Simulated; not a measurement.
# Rh: the γ surface of a lattice plane, part 2 of 3

A grid of calculations on Rh (P6_3/mmc, No. 194; 8 atoms in the cell), to see where the energy is lowest and how it rises around there.

DFT LDA, scalar-relativistic, plane waves, PAW.

## (4) Relaxing cell and atoms

Input file input.yaml:

```yaml
crystal:
  lattice:
    - [2.6602205472, 0.0, 0.0]
    - [-1.3301102736, 2.3038185736, 0.0]
    - [0.0, 0.0, 8.6488614287]
  atoms:
    - { symbol: Rh, position: [0.0, 0.0, 0.0] }
    - { symbol: Rh, position: [0.3333333333, 0.6666666667, 0.25] }
    - { symbol: Rh, position: [0.0, 0.0, 0.5] }
    - { symbol: Rh, position: [0.6666666667, 0.3333333333, 0.75] }
basis:
  ecutwfc: 420
kpoints:
  mp_grid: { grid: [18, 18, 6] }
hamiltonian:
  xc: lda
  pseudopotentials: { kind: paw, paw: { folder: soft_1 } }
scf:
  occupations: { method: gaussian, width: 0.1 }
output:
  forces: true
  stress: true
  eigenvalues: true
  write_density: true
  write_potential: true
  elf: true
  volumetric_format: npy
relax:
  adjacent_minimum: "off"
  f_tol: 0.005
  max_steps: 80
  cell: { stress_tol: 0.05 }
```

On the command line:

```console
$ dft run input.yaml --threads 4 --pin off --max-ram 8192MiB --backend cpu --events-out ev --progress --plain --runs-dir out
```

Log, cut to the lines that bear on the results:

```text
Warning: <dir> the record states the generating functional pbe (its physics header spells it `PBE`), which answers neither for hamiltonian.xc's functional nor for the lda family's — results may be inconsistent (PPs are generated against a specific XC)
Warning: RAYON_NUM_THREADS=4 ignored (pool sized by the plan → 4); use --threads N
[...]
Pseudopotentials: kind: paw
Pseudopotential: Rh, paw, valence charge 17, recommended cutoff 420 eV (normal), <dir>
Functional definition: SPW92
[...]
Crystal: 4 atoms, lattice volume = 53.006 Å³
Basis set: ecut = 420 eV, 1067 PW (Γ)
[...]
  cell:  # Å, volume = 52.9982 Å³
    - [2.657257834129517, 0.0, 7.274144174065491e-34]
    - [-1.3286289170647585, 2.301252788761378, 4.134191690809507e-20]
    - [2.3649567341076057e-33, 1.5520341516325417e-19, 8.666881437022525]
  atoms:
    - { symbol: Rh, position: [4.029047240500352e-34, 2.2630048236319873e-34, 4.639170235162228e-37] }
    - { symbol: Rh, position: [0.3333333333333333, 0.6666666666666669, 0.25] }
    - { symbol: Rh, position: [4.0023231656797245e-34, 2.2870418089598426e-34, 0.5] }
    - { symbol: Rh, position: [0.666666666666667, 0.33333333333333337, 0.7500000000000001] }
```

Wall time 30 s (4 threads of Arm Neoverse N1, shared host); peak memory 0.52 GiB.

The steps of the relaxation:

```csv
step,energy from step 1 (eV/cell),largest force component (eV/Å),pressure (GPa),volume (Å³)
1,0.0000,0.0000,-0.05,53.01
2,-0.0004,0.0000,0.05,52.99
3,-0.0004,0.0000,-0.01,53.00
4,-0.0004,0.0000,-0.01,53.00
```

Step 1 is the start. Step 4 repeats the geometry before it on a plane-wave basis chosen anew for that cell, so its energy need not be comparable with the rows above.

|  | before | after | change |
| --- | --- | --- | --- |
| a (Å) | 2.660 | 2.657 | -0.1 % |
| b (Å) | 2.660 | 2.657 | -0.1 % |
| c (Å) | 8.649 | 8.667 | +0.2 % |
| volume (Å³/atom) | 13.25 | 13.25 | 0.0 % |
| shortest distance (Å) | 2.652 | 2.655 | +0.1 % |
| space group (0.01 Å) | P6_3/mmc | P6_3/mmc | same |

The run keeps the 24 symmetry operations of the start, so it could not have lowered the symmetry.

Density in a lattice plane of the grid's cell (edges 2.66 and 8.67 Å, at 0.000 of the third edge), which holds Rh.

Values in e/Å³, 12 rows by 6 columns:
```
 3.05  1.62  0.47  0.28  0.47  1.62
 0.29  0.33  0.45  0.57  0.45  0.33
 0.29  0.44  1.18  2.27  1.19  0.44
 0.29  0.33  0.45  0.57  0.45  0.33
 3.05  1.62  0.47  0.28  0.47  1.62
14.87  8.31  1.36  0.38  1.36  8.31
 3.05  1.62  0.47  0.28  0.47  1.62
 0.29  0.33  0.45  0.57  0.45  0.33
 0.29  0.44  1.19  2.27  1.18  0.44
 0.29  0.33  0.45  0.57  0.45  0.33
 3.05  1.62  0.47  0.28  0.47  1.62
14.87  8.31  1.36  0.38  1.36  8.31
```
Columns run along the first of these edges and rows up along the second, over one cell in 6 and 12 even steps from the bottom left corner. Atoms in the plane (fractional): Rh at (0.00, 0.00), Rh at (0.00, 0.50).

ELF in the same plane.

Ten even steps from '0' (0.21) to '9' (0.77):
```
87400047
22000002
00000000
10012100
00034300
10012100
00000000
22000002
87400047
99611169
87400047
22000002
00000000
10012100
00034300
10012100
00000000
22000002
87400047
99611169
```
Columns run along the first of these edges and rows up along the second, over one cell in 8 and 20 even steps from the bottom left corner. Atoms in the plane (fractional): Rh at (0.00, 0.00), Rh at (0.00, 0.50).

Both are smooth fields of the valence electrons: close to the nuclei they are not physical.

## (5) Reference cell: the relaxed cell repeated 2 times

Input file input.yaml:

```yaml
crystal:
  lattice:
    - [-2.6572578341, 0.0, 0.0]
    - [-1.3286289171, -2.3012527888, 0.0]
    - [0.0, 0.0, 17.333762874]
  atoms:
    - { symbol: Rh, position: [1.0, 1.0, 0.0] }
    - { symbol: Rh, position: [1.0, 1.0, 0.5] }
    - { symbol: Rh, position: [0.3333333333, 0.3333333333, 0.125] }
    - { symbol: Rh, position: [0.3333333333, 0.3333333333, 0.625] }
    - { symbol: Rh, position: [1.0, 1.0, 0.25] }
    - { symbol: Rh, position: [1.0, 1.0, 0.75] }
    - { symbol: Rh, position: [0.6666666667, 0.6666666667, 0.375] }
    - { symbol: Rh, position: [0.6666666667, 0.6666666667, 0.875] }
basis:
  ecutwfc: 420
kpoints:
  mp_grid: { grid: [17, 17, 3] }
hamiltonian:
  xc: lda
  pseudopotentials: { kind: paw, paw: { folder: soft_1 } }
scf:
  occupations: { method: gaussian, width: 0.15 }
output:
  forces: true
  stress: true
  eigenvalues: true
```

On the command line:

```console
$ dft run input.yaml --threads 4 --pin off --max-ram 8192MiB --backend cpu --events-out ev --progress --plain --runs-dir out
```

Log, cut to the lines that bear on the results:

```text
Warning: <dir> the record states the generating functional pbe (its physics header spells it `PBE`), which answers neither for hamiltonian.xc's functional nor for the lda family's — results may be inconsistent (PPs are generated against a specific XC)
Warning: RAYON_NUM_THREADS=4 ignored (pool sized by the plan → 4); use --threads N
[...]
[... 3 set-up lines as earlier in the session ...]
[...]
Crystal: 8 atoms, lattice volume = 105.996 Å³
Basis set: ecut = 420 eV, 2127 PW (Γ)
[...]
  atom   2  Rh     0.00000000     0.00000000     0.00000000
  atom   3  Rh    -0.00000000     0.00000000    -0.00000000
  atom   4  Rh    -0.00000000     0.00000000    -0.00000000
  atom   5  Rh     0.00000000    -0.00000000     0.00000000
  atom   6  Rh    -0.00000000     0.00000000     0.00000000
  atom   7  Rh     0.00000000    -0.00000000     0.00000000
  atom   8  Rh     0.00000000    -0.00000000     0.00000000
[...]
--- Stress (GPa, compression-positive) ---
        0.004647       0.000000      -0.000000
       -0.000000       0.004647      -0.000000
       -0.000000      -0.000000       0.169434
  P = ⅓ Tr σ = 0.0596 GPa (0.596 kbar)
--- Band table (eV; the first three rows and the last of 66) ---
[...]
```

Run time: 14 s. Hardware: 4 threads of Arm Neoverse N1, shared host; peak memory 0.7 GiB.

## (6) Setting up the map

Gamma surface: rigid slide across a plane, one fault a cell; the plane is (0 0 1) of the conventional cell.

- slide along a1: 6 values from 0.000 to 0.833, periodic
- slide along a2: 6 values from 0.000 to 0.833, periodic

Nothing else is relaxed (rigid halves, spacing across the cut fixed). Energies count from the perfect crystal. Points are written as (first, second).

The two vectors of the plane (Å): (-2.657, 0.000, 0.000); (-1.329, -2.301, 0.000).

Of the runs on the grid, 8 are shown in the steps below; the others differ only in the two coordinates.

## (7) Grid point (2/6, 2/6) of the map's two axes

Input file input.yaml:

```yaml
crystal:
  lattice:
    - [-2.6572578341, 0.0, 0.0]
    - [-1.3286289171, -2.3012527888, 0.0]
    - [-1.3286289171, -0.7670842629, 17.333762874]
  atoms:
    - { symbol: Rh, position: [0.8125, 0.8125, 0.5625] }
    - { symbol: Rh, position: [0.9791666667, 0.9791666667, 0.0625] }
    - { symbol: Rh, position: [0.1041666667, 0.1041666667, 0.6875] }
    - { symbol: Rh, position: [0.2708333333, 0.2708333333, 0.1875] }
    - { symbol: Rh, position: [0.7291666667, 0.7291666667, 0.8125] }
    - { symbol: Rh, position: [0.8958333333, 0.8958333333, 0.3125] }
    - { symbol: Rh, position: [0.3541666667, 0.3541666667, 0.9375] }
    - { symbol: Rh, position: [0.5208333333, 0.5208333333, 0.4375] }
basis:
  ecutwfc: 420
kpoints:
  mp_grid: { grid: [17, 17, 3] }
hamiltonian:
  xc: lda
  pseudopotentials: { kind: paw, paw: { folder: soft_1 } }
scf:
  occupations: { method: gaussian, width: 0.15 }
output:
  forces: true
  stress: true
  eigenvalues: true
```

On the command line:

```console
$ dft run input.yaml --threads 4 --pin off --max-ram 8192MiB --backend cpu --events-out ev --progress --plain --runs-dir out
```

Log, cut to the lines that bear on the results:

```text
Warning: <dir> the record states the generating functional pbe (its physics header spells it `PBE`), which answers neither for hamiltonian.xc's functional nor for the lda family's — results may be inconsistent (PPs are generated against a specific XC)
Warning: crystal.symmetry: narrowed to the stabiliser of the k-point mesh — unitary ops 6 → 2; excluded 4 operations that carry a point of the 17×17×3 mesh (shift [0, 0, 0]) off the mesh (the run samples exactly the mesh kpoints.mp_grid names, as under crystal.symmetry.detect: false, and [...]
Warning: RAYON_NUM_THREADS=4 ignored (pool sized by the plan → 4); use --threads N
[...]
[... 1 set-up line as earlier in the session ...]
[...]
Fermi energy:    23.206269 eV
[...]
--- Forces (eV/Å), atoms counted from 1 ---
  atom   1  Rh     0.00022934     0.00013241     0.01247562
  atom   2  Rh    -0.00047353    -0.00027339    -0.12218187
  atom   3  Rh    -0.00025979    -0.00014999    -0.04712741
  atom   4  Rh     0.00055706     0.00032162     0.18614606
  atom   5  Rh     0.00080829     0.00046667     0.12705213
  atom   6  Rh     0.00019597     0.00011315    -0.08134656
  atom   7  Rh    -0.00048965    -0.00028270    -0.07174462
  atom   8  Rh    -0.00056754    -0.00032767    -0.00327310
[...]
--- Stress (GPa, compression-positive) ---
        0.089473      -0.023295       0.007355
       -0.023295       0.116372       0.004246
        0.007355       0.004246       0.055266
  P = ⅓ Tr σ = 0.0870 GPa (0.870 kbar)
--- Band table (eV; the first three rows and the last of 234) ---
[...]
```

Run time: 91 s. Hardware: 4 threads of Arm Neoverse N1, shared host; peak memory 1.5 GiB.

Energy on the map's scale: 1.2 meV/Å².

## (8) The run at (4/6, 4/6) of the map's two axes

Input file input.yaml:

```yaml
crystal:
  lattice:
    - [-2.6572578341, 0.0, 0.0]
    - [-1.3286289171, -2.3012527888, 0.0]
    - [-2.6572578342, -1.5341685258, 17.333762874]
  atoms:
    - { symbol: Rh, position: [0.625, 0.625, 0.5625] }
    - { symbol: Rh, position: [0.9583333333, 0.9583333333, 0.0625] }
    - { symbol: Rh, position: [-0.125, -0.125, 0.6875] }
    - { symbol: Rh, position: [0.2083333333, 0.2083333333, 0.1875] }
    - { symbol: Rh, position: [0.4583333333, 0.4583333333, 0.8125] }
    - { symbol: Rh, position: [0.7916666667, 0.7916666667, 0.3125] }
    - { symbol: Rh, position: [0.0416666667, 0.0416666667, 0.9375] }
    - { symbol: Rh, position: [0.375, 0.375, 0.4375] }
basis:
  ecutwfc: 420
kpoints:
  mp_grid: { grid: [17, 17, 3] }
hamiltonian:
  xc: lda
  pseudopotentials: { kind: paw, paw: { folder: soft_1 } }
scf:
  occupations: { method: gaussian, width: 0.15 }
output:
  forces: true
  stress: true
  eigenvalues: true
```

On the command line:

```console
$ dft run input.yaml --threads 4 --pin off --max-ram 8192MiB --backend cpu --events-out ev --progress --plain --runs-dir out
```

Log, cut to the lines that bear on the results:

```text
[...]
SCF converged after 8 iterations
Free energy (F): -50228.530204 eV
[...]
E sigma→0 (E₀):  -50228.470601 eV
Entropy (-TS):   -0.119205 eV (-14.901 meV/atom)
Fermi energy:    23.231225 eV
[...]
--- Forces (eV/Å), atoms counted from 1 ---
  atom   1  Rh    -0.00136846    -0.00079008    -0.00466568
  atom   2  Rh    -0.00034064    -0.00019667     4.21231234
  atom   3  Rh     0.00086436     0.00049904    -0.15989420
[...]
  atom   5  Rh    -0.00168966    -0.00097553     0.22776534
  atom   6  Rh    -0.00094617    -0.00054627    -0.01560356
  atom   7  Rh     0.00178997     0.00103344    -4.24206237
  atom   8  Rh     0.00167578     0.00096751    -0.04055361
[...]
--- Stress (GPa, compression-positive) ---
        0.888768       0.006144      -0.000523
        0.006144       0.881673      -0.000302
       -0.000523      -0.000302      13.737068
  P = ⅓ Tr σ = 5.1692 GPa (51.692 kbar)
--- Band table (eV; the first three rows and the last of 234) ---
[...]
```

It took 82 s on 4 threads of Arm Neoverse N1, shared host; peak memory 1.5 GiB.

That is 142 meV/Å² from the zero.

## (9) Variant: mp_grid.grid [8, 8, 2], accuracy medium, ecutwfc left out

input.yaml: that of step 8 with these lines changed.

```diff
@@ -14,6 +14,4 @@
     - { symbol: Rh, position: [0.375, 0.375, 0.4375] }
-basis:
-  ecutwfc: 420
 kpoints:
-  mp_grid: { grid: [17, 17, 3] }
+  mp_grid: { grid: [8, 8, 2] }
 hamiltonian:
@@ -25,3 +23,4 @@
   forces: true
+  eigenvalues: true
   stress: true
-  eigenvalues: true
+accuracy: medium
```

On the command line:

```console
$ dft run input.yaml --threads 4 --pin off --max-ram 8192MiB --backend cpu --events-out ev --progress --plain --runs-dir out
```

Log, cut to the lines that bear on the results:

```text
Warning: <dir> the record states the generating functional pbe (its physics header spells it `PBE`), which answers neither for hamiltonian.xc's functional nor for the lda family's — results may be inconsistent (PPs are generated against a specific XC)
Warning: crystal.symmetry: narrowed to the stabiliser of the k-point mesh — unitary ops 6 → 2; excluded 4 operations that carry a point of the 8×8×2 mesh (shift [0, 0, 0]) off the mesh (the run samples exactly the mesh kpoints.mp_grid names, as under crystal.symmetry.detect: false, and [...]
Warning: RAYON_NUM_THREADS=4 ignored (pool sized by the plan → 4); use --threads N
[...]
[... 1 set-up line as earlier in the session ...]
[...]
Fermi energy:    23.252655 eV
[...]
--- Forces (eV/Å), atoms counted from 1 ---
  atom   1  Rh     0.00088789     0.00051262    -0.00523149
  atom   2  Rh     0.00343552     0.00198350     4.18569536
  atom   3  Rh    -0.00414918    -0.00239553    -0.15720151
  atom   4  Rh    -0.00088730    -0.00051228     0.00043857
  atom   5  Rh    -0.00073546    -0.00042462     0.25097666
  atom   6  Rh    -0.00129508    -0.00074772     0.03072812
  atom   7  Rh     0.00149651     0.00086401    -4.22522267
  atom   8  Rh     0.00124711     0.00072002    -0.08018724
[...]
--- Stress (GPa, compression-positive) ---
        1.745506       0.003518      -0.010046
        0.003518       1.741444      -0.005800
       -0.010046      -0.005800      12.987912
  P = ⅓ Tr σ = 5.4916 GPa (54.916 kbar)
--- Band table (eV; the first three rows and the last of 42) ---
[...]
```

Run time: 15 s. Hardware: 4 threads of Arm Neoverse N1, shared host; peak memory 0.57 GiB.

```csv
run,ending,energy change,pressure (GPa),gap (eV),force (eV/Å),cycles,time
step 8,converged,0,5.2,0.00,4.24,8,82 s
variant,converged,+13.8 meV/atom,5.5,0.00,4.23,9,15 s
```

Changing the k-point mesh and accuracy level moves the energy by +13.8 meV/atom, and the pressure goes from 5.2 to 5.5 GPa. Cost: 9 SCF cycles against 8, 15 s against 82 s. The variant is not converged in its settings.

## (10) Point (0/6, 2/6) of the map's two axes

Input file input.yaml:

```yaml
crystal:
  lattice:
    - [-2.6572578341, 0.0, 0.0]
    - [-1.3286289171, -2.3012527888, 0.0]
    - [-0.4428763057, -0.7670842629, 17.333762874]
  atoms:
    - { symbol: Rh, position: [1.0, 0.8125, 0.5625] }
    - { symbol: Rh, position: [1.0, 0.9791666667, 0.0625] }
    - { symbol: Rh, position: [0.3333333333, 0.1041666667, 0.6875] }
    - { symbol: Rh, position: [0.3333333333, 0.2708333333, 0.1875] }
    - { symbol: Rh, position: [1.0, 0.7291666667, 0.8125] }
    - { symbol: Rh, position: [1.0, 0.8958333333, 0.3125] }
    - { symbol: Rh, position: [0.6666666667, 0.3541666667, 0.9375] }
    - { symbol: Rh, position: [0.6666666667, 0.5208333333, 0.4375] }
basis:
  ecutwfc: 420
kpoints:
  mp_grid: { grid: [17, 17, 3] }
hamiltonian:
  xc: lda
  pseudopotentials: { kind: paw, paw: { folder: soft_1 } }
scf:
  occupations: { method: gaussian, width: 0.15 }
output:
  forces: true
  stress: true
  eigenvalues: true
```

On the command line:

```console
$ dft run input.yaml --threads 4 --pin off --max-ram 8192MiB --backend cpu --events-out ev --progress --plain --runs-dir out
```

Log, cut to the lines that bear on the results:

```text
Warning: <dir> the record states the generating functional pbe (its physics header spells it `PBE`), which answers neither for hamiltonian.xc's functional nor for the lda family's — results may be inconsistent (PPs are generated against a specific XC)
Warning: RAYON_NUM_THREADS=4 ignored (pool sized by the plan → 4); use --threads N
[...]
[... 3 set-up lines as earlier in the session ...]
[...]
Crystal: 8 atoms, lattice volume = 105.996 Å³
Basis set: ecut = 420 eV, 2125 PW (Γ)
[...]
  atom   2  Rh    -0.51551746     0.70984422     1.77679432
  atom   3  Rh     0.03569235    -0.01921469    -0.02239741
  atom   4  Rh    -0.00519361     0.16655849     0.08200226
  atom   5  Rh     0.09068594    -0.02176454     0.11790028
  atom   6  Rh     0.02584902    -0.02691713    -0.06662667
  atom   7  Rh     0.35356619    -0.80989301    -1.88110471
  atom   8  Rh     0.00206543     0.00779811     0.00275864
[...]
--- Stress (GPa, compression-positive) ---
        0.379642      -0.393877      -1.865434
       -0.393877       0.708998       3.471811
       -1.865434       3.471811       5.671584
  P = ⅓ Tr σ = 2.2534 GPa (22.534 kbar)
--- Band table (eV; the first three rows and the last of 434) ---
[...]
```

Run time: 2.7 min. Hardware: 4 threads of Arm Neoverse N1, shared host; peak memory 2.4 GiB.

That is 78 meV/Å² from the zero.

## (11) The run at (0/6, 1/6) of the map's two axes

Input file input.yaml:

```yaml
crystal:
  lattice:
    - [-2.6572578341, 0.0, 0.0]
    - [-1.3286289171, -2.3012527888, 0.0]
    - [-0.2214381528, -0.3835421315, 17.333762874]
  atoms:
    - { symbol: Rh, position: [1.0, 0.90625, 0.5625] }
    - { symbol: Rh, position: [1.0, 0.9895833333, 0.0625] }
    - { symbol: Rh, position: [0.3333333333, 0.21875, 0.6875] }
    - { symbol: Rh, position: [0.3333333333, 0.3020833333, 0.1875] }
    - { symbol: Rh, position: [1.0, 0.8645833333, 0.8125] }
    - { symbol: Rh, position: [1.0, 0.9479166667, 0.3125] }
    - { symbol: Rh, position: [0.6666666667, 0.5104166667, 0.9375] }
    - { symbol: Rh, position: [0.6666666667, 0.59375, 0.4375] }
basis:
  ecutwfc: 420
kpoints:
  mp_grid: { grid: [17, 17, 3] }
hamiltonian:
  xc: lda
  pseudopotentials: { kind: paw, paw: { folder: soft_1 } }
scf:
  occupations: { method: gaussian, width: 0.15 }
output:
  forces: true
  stress: true
  eigenvalues: true
```

On the command line:

```console
$ dft run input.yaml --threads 4 --pin off --max-ram 8192MiB --backend cpu --events-out ev --progress --plain --runs-dir out
```

Log, cut to the lines that bear on the results:

```text
[...]
SCF converged after 9 iterations
Free energy (F): -50229.213671 eV
[...]
E sigma→0 (E₀):  -50229.155049 eV
Entropy (-TS):   -0.117243 eV (-14.655 meV/atom)
Fermi energy:    23.200925 eV
[...]
--- Forces (eV/Å), atoms counted from 1 ---
  atom   1  Rh     0.01108955     0.00373551    -0.00131308
  atom   2  Rh     0.01943589     0.66382806     0.63442392
  atom   3  Rh     0.01227299    -0.00434111    -0.00717299
[...]
  atom   5  Rh     0.05429233     0.03570024     0.05217790
  atom   6  Rh    -0.00764048    -0.01444840    -0.03108613
  atom   7  Rh    -0.13651872    -0.80022224    -0.69622815
  atom   8  Rh     0.00457677     0.00210749     0.00173532
[...]
--- Stress (GPa, compression-positive) ---
       -0.340066      -0.153666       0.149248
       -0.153666       0.757110       2.848519
        0.149248       2.848519       2.129316
  P = ⅓ Tr σ = 0.8488 GPa (8.488 kbar)
--- Band table (eV; the first three rows and the last of 434) ---
[...]
```

Wall time 3 min (4 threads of Arm Neoverse N1, shared host); peak memory 2.5 GiB.

Energy on the map's scale: 30 meV/Å².

## (12) The run at (3/6, 4/6) of the map's two axes

Input file input.yaml:

```yaml
crystal:
  lattice:
    - [-2.6572578341, 0.0, 0.0]
    - [-1.3286289171, -2.3012527888, 0.0]
    - [-2.2143815285, -1.5341685258, 17.333762874]
  atoms:
    - { symbol: Rh, position: [0.71875, 0.625, 0.5625] }
    - { symbol: Rh, position: [0.96875, 0.9583333333, 0.0625] }
    - { symbol: Rh, position: [-0.0104166667, -0.125, 0.6875] }
    - { symbol: Rh, position: [0.2395833333, 0.2083333333, 0.1875] }
    - { symbol: Rh, position: [0.59375, 0.4583333333, 0.8125] }
    - { symbol: Rh, position: [0.84375, 0.7916666667, 0.3125] }
    - { symbol: Rh, position: [0.1979166667, 0.0416666667, 0.9375] }
    - { symbol: Rh, position: [0.4479166667, 0.375, 0.4375] }
basis:
  ecutwfc: 420
kpoints:
  mp_grid: { grid: [17, 17, 3] }
hamiltonian:
  xc: lda
  pseudopotentials: { kind: paw, paw: { folder: soft_1 } }
scf:
  occupations: { method: gaussian, width: 0.15 }
output:
  forces: true
  stress: true
  eigenvalues: true
```

On the command line:

```console
$ dft run input.yaml --threads 4 --pin off --max-ram 8192MiB --backend cpu --events-out ev --progress --plain --runs-dir out
```

Log, cut to the lines that bear on the results:

```text
Warning: <dir> the record states the generating functional pbe (its physics header spells it `PBE`), which answers neither for hamiltonian.xc's functional nor for the lda family's — results may be inconsistent (PPs are generated against a specific XC)
Warning: RAYON_NUM_THREADS=4 ignored (pool sized by the plan → 4); use --threads N
[...]
[... 3 set-up lines as earlier in the session ...]
[...]
Crystal: 8 atoms, lattice volume = 105.996 Å³
Basis set: ecut = 420 eV, 2119 PW (Γ)
[...]
  atom   2  Rh     0.21700639     0.01907979     3.55715508
  atom   3  Rh    -0.03670263    -0.00478519    -0.09954471
  atom   4  Rh     0.18801025    -0.00795337     0.03291113
  atom   5  Rh    -0.09155187    -0.01390588     0.21259804
  atom   6  Rh    -0.05117519    -0.01454391    -0.03931855
  atom   7  Rh    -0.23202074     0.01395057    -3.62668482
  atom   8  Rh     0.01734879    -0.00022563    -0.02147866
[...]
--- Stress (GPa, compression-positive) ---
        1.185754       0.036001       2.120328
        0.036001       0.641257      -0.082122
        2.120329      -0.082122      11.348494
  P = ⅓ Tr σ = 4.3918 GPa (43.918 kbar)
--- Band table (eV; the first three rows and the last of 434) ---
[...]
```

Wall time 2.6 min (4 threads of Arm Neoverse N1, shared host); peak memory 2.5 GiB.

That is 131 meV/Å² from the zero.

(Continued in part 3 of 3.)
